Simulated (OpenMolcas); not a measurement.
**AsF3 (arsenic trifluoride): HF/aug-pcseg-1**

Aim: the energy change on altering one bond length of AsF3 (arsenic trifluoride) at HF/aug-pcseg-1, from 2 runs. 

The calculation is run with OpenMolcas 26.06.

**Measured values to compare with.**

From NIST CCCBDB, for the gas: dipole moment 2.59 D.

How close the calculation comes is told below.

**1. Starting point**

AsF3: 4 atoms, total charge 0, spin state singlet. SMILES: `F[As](F)F`. The coordinates come from a PBE0-D4/def2-TZVP relaxation.

Bond lengths: F1–As2 1.715 Å, As2–F3 1.715 Å, As2–F4 1.715 Å. Angles: F1–As2–F3 95.9°, F1–As2–F4 95.9°, F3–As2–F4 95.9°.

**2. A single-point energy at HF/aug-pcseg-1**

job.input

```
>>> EXPORT MOLCAS_PRINT=2

&GATEWAY
 BASLIB = $CurrDir
 COORD
 4
 bohr
 F     -0.84257219     0.74755676     2.57503530
 As    -0.87295898    -0.86405837    -0.23740629
 F      2.27517356    -1.63637054    -0.21304772
 F     -0.55966129     1.75287216    -2.12458129
 BASIS = aug-pcseg-1
 GROUP = NoSym

&SEWARD

&SCF
 PRORBITALS = 0
```

The basis set aug-pcseg-1 is read from a file made from the Basis Set Exchange's data (not shown).

The run is started by

```
export MOLCAS_MEM=1860
pymolcas job.input > job.log
```

Log:

```text
--- Start Module: gateway ---
[...]
--- Stop Module: gateway /rc=_RC_ALL_IS_WELL_ ---
--- Start Module: seward ---
[...]
      Basis functions          105
--- Stop Module: seward /rc=_RC_ALL_IS_WELL_ ---
[...]
--- Start Module: scf ---
[...]
       Convergence after  11 Iterations
[...]
::    Total SCF energy                              -2532.2163478978
[...]
      Total spin, S                                     0.0000000000
[...]
      Total electronic charge=   60.000000
      Total            charge=   -0.000000
[...]
      Dipole Moment (debye):
      Origin of the operator (angstrom)=   -0.1958   -0.1938   -0.0533
                   X= -1.8885E+00               Y= -1.8694E+00               Z= -5.1368E-01           Total=  2.7065E+00
      Quadrupole Moment (debye*angstrom):
[...]
--- Stop Module: scf /rc=_RC_ALL_IS_WELL_ ---
[...]
```

Wall time 10 s (1 thread of Arm Neoverse V1, shared host); peak memory 0.6 GiB.

**3. The distorted shape**

job.input

```
&GATEWAY
 BasLib=$CurrDir
 Coord
 4
 bohr
 F     -0.87390007     0.48588449     2.76373769
 As    -0.90428686    -1.12573064    -0.04870391
 F      2.24384568    -1.89804281    -0.02434534
 F     -0.55966129     1.75287216    -2.12458129
 Basis=aug-pcseg-1
 Group=NoSym

&SEWARD

&SCF
 PrOrbitals=0
```

The basis set aug-pcseg-1 is read from a file made from the Basis Set Exchange's data (not shown).

The run is started by

```
export MOLCAS_MEM=1860
pymolcas job.input > job.log
```

Log:

```text
--- Start Module: gateway ---
[...]
--- Stop Module: gateway /rc=_RC_ALL_IS_WELL_ ---
--- Start Module: seward ---
[...]
      Basis functions          105
--- Stop Module: seward /rc=_RC_ALL_IS_WELL_ ---
[...]
--- Start Module: scf ---
[...]
       Convergence after  11 Iterations
[...]
::    Total SCF energy                              -2532.2041521716
[...]
      Total spin, S                                     0.0000000000
[...]
      Total electronic charge=   60.000000
      Total            charge=   -0.000000
[...]
      Dipole Moment (debye):
      Origin of the operator (angstrom)=   -0.2100   -0.3124    0.0322
                   X= -1.9442E+00               Y= -2.7204E+00               Z=  1.5168E-01           Total=  3.3472E+00
      Quadrupole Moment (debye*angstrom):
[...]
--- Stop Module: scf /rc=_RC_ALL_IS_WELL_ ---
[...]
```

It took 10 s on 1 thread of Arm Neoverse V1, shared host; peak memory 0.6 GiB.

**4. What came out**

At HF/aug-pcseg-1:

```
                                                          quantity           value
                                         first shape: total energy  -2532.21635 Eh
                                        first shape: dipole moment          2.71 D
                                          first shape: HOMO energy       -13.38 eV
                                          first shape: LUMO energy         1.24 eV
                                        first shape: HOMO–LUMO gap        14.62 eV
                                     distorted shape: total energy  -2532.20415 Eh
                                    distorted shape: dipole moment          3.35 D
                                      distorted shape: HOMO energy       -13.71 eV
                                      distorted shape: LUMO energy         0.90 eV
                                    distorted shape: HOMO–LUMO gap        14.61 eV
energy change with the As2–F4 bond stretched from 1.715 to 1.887 Å        0.332 eV
```

In words: With the As2–F4 bond stretched from 1.715 to 1.887 Å the energy rises by 0.33 eV (7.7 kcal/mol). The first shape isn't relaxed at this level, so the change isn't measured from a minimum. The measured dipole moment is 2.59 D (NIST CCCBDB); the computed value is 0.12 D (4 %) too high.
